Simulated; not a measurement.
# BaF (SMILES [F][Ba]): U-r2SCAN0/def2-TZVP (core potential)

What is the energy change on altering one bond length of BaF at U-r2SCAN0/def2-TZVP (core potential)? 

The calculation is run with an electronic-structure code.

5 further runs of the same task are left out: 3 that didn't finish, 2 set aside as unsound or not needed.

**What is known from experiment.**

BaF is close to an ion pair, Ba⁺F⁻, with one unpaired electron in a largely non-bonding orbital on barium, so exciting that electron from X ²Σ⁺ to A ²Π changes the bond only a little. The gas-phase values below come from laser absorption by ablated molecules cooled to about 4 K in helium.

For ¹³⁸Ba¹⁹F the harmonic frequency ωₑ falls from 469.4052 ± 0.0034 cm⁻¹ in X to 437.9536 ± 0.0018 cm⁻¹ in A [1]. For ¹³⁶Ba¹⁹F the two are 469.8289 ± 0.0026 and 438.3443 ± 0.0021 cm⁻¹ [1], higher by about 0.4 cm⁻¹, as the lighter mass requires. These constants compare directly with computed harmonic frequencies; the fundamentals lie a few cm⁻¹ lower. The rotational constant Bₑ of the A state is 0.21227 ± 0.00009 cm⁻¹ for ¹³⁸Ba¹⁹F and 0.21274 ± 0.00012 cm⁻¹ for ¹³⁶Ba¹⁹F [1].

The A state of ¹³⁸Ba¹⁹F has a minimum-to-minimum energy Tₑ of 11962.0524 ± 0.0023 cm⁻¹ and a spin-orbit constant of 632.5369 ± 0.0025 cm⁻¹ [1]. Tₑ refers to the centre of the spin-orbit pair. The line from X (v=0, N=1) to A ²Π₁/₂ (v=0, J=1/2, +) is at 11630.0843 ± 0.002 cm⁻¹ [2]; a wavelength of 859.839 nm, quoted from earlier work, belongs to the same transition [5]. The line lies below Tₑ by about 320 cm⁻¹ through spin-orbit coupling and about 16 cm⁻¹ through the change in zero-point energy.

The fluorine nucleus splits the A ²Π₁/₂ (v=0, J=1/2, +) level by 17.7 ± 2.1 MHz [3] or 17.0 ± 1.9 MHz [1], both from saturated absorption. A fit to several such splittings gives A∥ = 60.4 ± 5.4 MHz and A⊥ = −1.4 ± 1.0 MHz [3]. In the formula used there A∥ is divided by 2J+1, so computed constants must follow the same convention. In the ground state (v=0, N=0), two absorption peaks 77 ± 5 MHz apart were found consistent with the F=0 to F=1 interval [2], but the usual value is about 66 MHz, and the peaks are broadened by collisions.

In solid neon at 5 K, fluorescence excitation puts the v=0 to v=0 band centres at 11633.03 ± 0.05 cm⁻¹ for A ²Π₁/₂ and 12257.97 ± 0.03 cm⁻¹ for A ²Π₃/₂ [4]. The first is about 3 cm⁻¹ above its gas-phase position and the second about 4 cm⁻¹ below [4], so neon narrows the spin-orbit interval. The A′ ²Δ₅/₂ bands, at 11074.4 ± 0.4 (v=0) and 11510.6 ± 0.8 cm⁻¹ (v=1), are lowered by 55 to 58 cm⁻¹ [4]. A broad band at 10856 ± 8 cm⁻¹ is assigned to A′ ²Δ₃/₂ (v=1), with a shift of about −300 cm⁻¹ [4]; so large a shift beside the others makes the assignment doubtful.

Sources

[1] "Absorption spectroscopy for laser cooling and high-fidelity detection of barium monofluoride molecules" (2023, arXiv:2307.08312)
[2] "Cold collision and high-resolution spectroscopy of buffer gas cooled BaF Molecule" (2016, arXiv:1612.07449)
[3] "Saturated absorption spectroscopy of buffer-gas-cooled Barium monofluoride molecules" (2022, arXiv:2202.02463)
[4] "BaF molecules in neon ice: trapping, spectroscopy and optical control of electron spins" (2022, arXiv:2207.07279)
[5] "Matrix isolated barium monofluoride: Assembling a sample of BaF molecules for a measurement of the electron electric dipole moment" (2024, arXiv:2410.04591)

This is context; the session makes no direct comparison.

## (1) The molecule

BaF has 2 atoms, charge 0, and is taken as a doublet. As SMILES, `[F][Ba]`. The shape is that of a PBE0-D4/def2-TZVP optimisation.

Bond lengths: F1–Ba2 2.149 Å.

## (2) The energy at U-r2SCAN0/def2-TZVP (core potential)

File molecule.yaml:

```yaml
crystal:
  periodic: [false, false, false]
  atoms:
    - {symbol: F, position_ang: [0.000000, 0.000000, -0.084190]}
    - {symbol: Ba, position_ang: [-0.000000, -0.000000, 2.064510]}
basis:
  gaussian:
    orbitals: def2-TZVP
magnetization:
  spin_polarized: true
  initial_magnetization: 1
hamiltonian:
  xc: {name: r2SCAN0}
accuracy: high
output: {orbitals: {seedname: orbitals}}
```

Command:

```sh
$ dft run molecule.yaml --threads 1 --pin off --max-ram 3480MiB --events-out events.jsonl --progress --plain --runs-dir runs
```

Standard output:

```text
Warning: RAYON_NUM_THREADS=1 ignored (pool sized by the plan → 1); use --threads N
Functional definition: r2SCAN0
  name "r2SCAN0"
  parameter a = 0.25
  parameter k0 = 0.174
  parameter k1 = 0.065
  parameter a1 = 4.9479
  exchange = (1 - a)*r2scan_x(k0 = k0, k1 = k1, a1 = a1) + a*exact_x
  correlation = r2scan_c
949 factors; integrals over basis functions are off by at most 3.7e-9 eV
mean field evaluation 1: about -3407.3273 eV, gradient 3.4e1 eV
mean field evaluation 2: about -3380.4887 eV, gradient 9.6e1 eV
mean field evaluation 4: about -3411.1568 eV, gradient 1.3e0 eV
mean field evaluation 8: about -3411.3232 eV, gradient 4.6e-2 eV
mean field evaluation 16: about -3411.3232 eV, gradient 8.9e-5 eV
mean field evaluation 32: about -3411.3232 eV, gradient 1.5e-8 eV
mean field -3411.32323515 eV, -125.3638166137 hartree, gradient 1.5e-8 eV, S^2 0.750395; 1 other end points of the search recorded, 0 dependent functions left out
reference -3411.32325812 eV, -125.3638174578 hartree; 10, 9 occupied and 61, 62 virtual orbitals, 949 factors
Total energy: -3411.32325812 eV, -125.3638174578 hartree
```

Run time: 24 s. Hardware: 1 thread of Arm Neoverse V1, shared host; peak memory 0.41 GiB.

## (3) The distorted shape at the same level

File input.yaml:

```yaml
crystal:
  periodic: [false, false, false]
  atoms:
    - {symbol: F, position_ang: [0.000000, 0.000000, -0.728790]}
    - {symbol: Ba, position_ang: [-0.000000, -0.000000, 2.064510]}
basis:
  gaussian:
    orbitals: def2-TZVP
magnetization:
  spin_polarized: true
  initial_magnetization: 1
hamiltonian:
  xc: {name: r2SCAN0}
accuracy: high
output: {orbitals: {seedname: orbitals}}
```

Command:

```sh
$ dft run input.yaml --threads 1 --pin off --max-ram 3480MiB --events-out events.jsonl --progress --plain --runs-dir runs
```

Standard output (excerpt; [...] marks lines left out):

```text
Warning: RAYON_NUM_THREADS=1 ignored (pool sized by the plan → 1); use --threads N
[... 8 set-up lines as earlier in the session ...]
906 factors; integrals over basis functions are off by at most 4.0e-9 eV
mean field evaluation 1: about -3405.7020 eV, gradient 3.4e1 eV
mean field evaluation 2: about -3094.3079 eV, gradient 1.3e2 eV
mean field evaluation 4: about -3409.8052 eV, gradient 5.2e0 eV
mean field evaluation 8: about -3410.0207 eV, gradient 3.6e-1 eV
mean field evaluation 16: about -3410.0233 eV, gradient 2.2e-3 eV
mean field evaluation 32: about -3410.0233 eV, gradient 1.1e-7 eV
mean field -3410.02331519 eV, -125.3160454363 hartree, gradient 4.7e-8 eV, S^2 0.750444; 2 other end points of the search recorded, 0 dependent functions left out
reference -3410.02334650 eV, -125.3160465870 hartree; 10, 9 occupied and 61, 62 virtual orbitals, 906 factors
Total energy: -3410.02334650 eV, -125.3160465870 hartree
```

Run time: 27 s. Hardware: 1 thread of Arm Neoverse V1, shared host; peak memory 0.41 GiB.

## (4) Results

Level: U-r2SCAN0/def2-TZVP (core potential).

| quantity | value |
| --- | --- |
| first shape: total energy | -125.36382 Eh |
| first shape: HOMO energy (highest over α and β) | -3.48 eV |
| first shape: LUMO energy (lowest over α and β) | -1.74 eV |
| first shape: ⟨S²⟩ | 0.750 |
| distorted shape: total energy | -125.31605 Eh |
| distorted shape: HOMO energy (highest over α and β) | -4.10 eV |
| distorted shape: LUMO energy (lowest over α and β) | -2.18 eV |
| distorted shape: ⟨S²⟩ | 0.750 |
| energy change with the F1–Ba2 bond stretched from 2.149 to 2.793 Å | 1.300 eV |

What this shows: With the F1–Ba2 bond stretched from 2.149 to 2.793 Å the energy rises by 1.30 eV (125 kJ/mol). The first shape isn't relaxed at this level, so the change isn't measured from a minimum.
